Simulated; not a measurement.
# ThTe: elastic constants

How stiff is the crystal, and how unevenly? Runs: atoms relaxed in the deposited cell (PAW); reference run (PAW and LAPW).

Method: DFT LDA, frozen-core PAW and all-electron LAPW, scalar-relativistic unless said.

1 further run of the same task is left out (it didn't finish).

**1. The starting structure**

Symmetry: Pm-3m, No. 221, cubic system. The conventional cell has a = 3.838 Å, b = 3.838 Å, c = 3.838 Å, α = 90.00°, β = 90.00°, γ = 90.00°. Around Th (site symmetry m-3m) lie 8 Te at 3.32 Å. Te (site symmetry m-3m) is surrounded by 8 Th at 3.32 Å.

As a file:

```xyz
2
Lattice="3.8380 0.0000 0.0000 0.0000 3.8380 0.0000 0.0000 0.0000 3.8380" Properties=species:S:1:pos:R:3 pbc="T T T"
Th    1.9190    1.9190    1.9190
Te    0.0000    0.0000    0.0000
```

Cartesian axes are those of the input's lattice vectors. The structure goes back to a database entry.

**2. Atoms relaxed in the deposited cell, PAW**

input.yaml reads:

```yaml
crystal:
  lattice:
    - [3.838, 0.0, 0.0]
    - [0.0, 3.838, 0.0]
    - [0.0, 0.0, 3.838]
  atoms:
    - { symbol: Th, position: [0.5, 0.5, 0.5] }
    - { symbol: Te, position: [0.0, 0.0, 0.0] }
kpoints:
  mp_grid: { grid: [12, 12, 12] }
scf:
  occupations: { method: fermi_dirac, width: 0.05 }
hamiltonian:
  xc: lda
  pseudopotentials: { kind: paw }
relax:
  f_tol: 0.002
  max_steps: 80
output:
  forces: true
  stress: true
```

Started as:

```
dft run input.yaml --threads 1 --pin off --max-ram 2560MiB --backend cpu --events-out ev --progress --plain --runs-dir out
```

The log of the run (excerpt; [...] marks lines left out):

```text
Warning: output.stress: scf.convergence.dr2_threshold = 1e-7 eV (the SCF's general default) is looser than the 2e-10 eV advised for a printed stress (1e-10 eV for each atom of the cell: 2). What an SCF threshold leaves in a stress goes as its square root, and in the free energy as the [...]
Pseudopotentials: kind: paw
Pseudopotential: Th, paw, valence charge 12, recommended cutoff 420 eV (normal), Th.paw
Pseudopotential: Te, paw, valence charge 16, recommended cutoff 420 eV (normal), Te.paw
Functional definition: SPW92
[...]
Crystal: 2 atoms, lattice volume = 56.535 Å³
Basis set: ecut = 420 eV, 1141 PW (Γ)
Bands: 18, of which v1, the nominal top of the filled ones, is band 14 counted from 1 (13 counted from 0)
Symmetry: 48 space group operations
[...]
SCF converged after 6 iterations
Free energy (F): -19701.867802 eV
[...]
E sigma→0 (E₀):  -19701.863379 eV
Entropy (-TS):   -0.008846 eV (-4.423 meV/atom)
Fermi energy:    15.277674 eV
[...]
--- Forces (eV/Å), atoms counted from 1 ---
  atom   1  Th    -0.00000000     0.00000000    -0.00000000
  atom   2  Te     0.00000000     0.00000000     0.00000000
[...]
--- Stress (GPa, compression-positive) ---
       -4.029273      -0.000000       0.000000
        0.000000      -4.029273      -0.000000
        0.000000       0.000000      -4.029273
  P = ⅓ Tr σ = -4.0293 GPa (-40.293 kbar)
--- Relaxed structure (1 steps of the walk, 1 accepted, 0 SCFs on fresh bases) ---
  F+E_penalty+E_count = -19701.86780186 eV   max|allowed force component| = 3.024e-30 eV/Å
  atoms:
    - { symbol: Th, position: [0.5, 0.5, 0.5] }
    - { symbol: Te, position: [0.0, 0.0, 0.0] }
```

It took 3.3 s on 1 thread of Intel Xeon Platinum 8488C (Sapphire Rapids), shared host; peak memory 0.45 GiB.

Symmetry fixes every atom, so the forces vanish and nothing can move.

(Continued in part 2 of 3.)
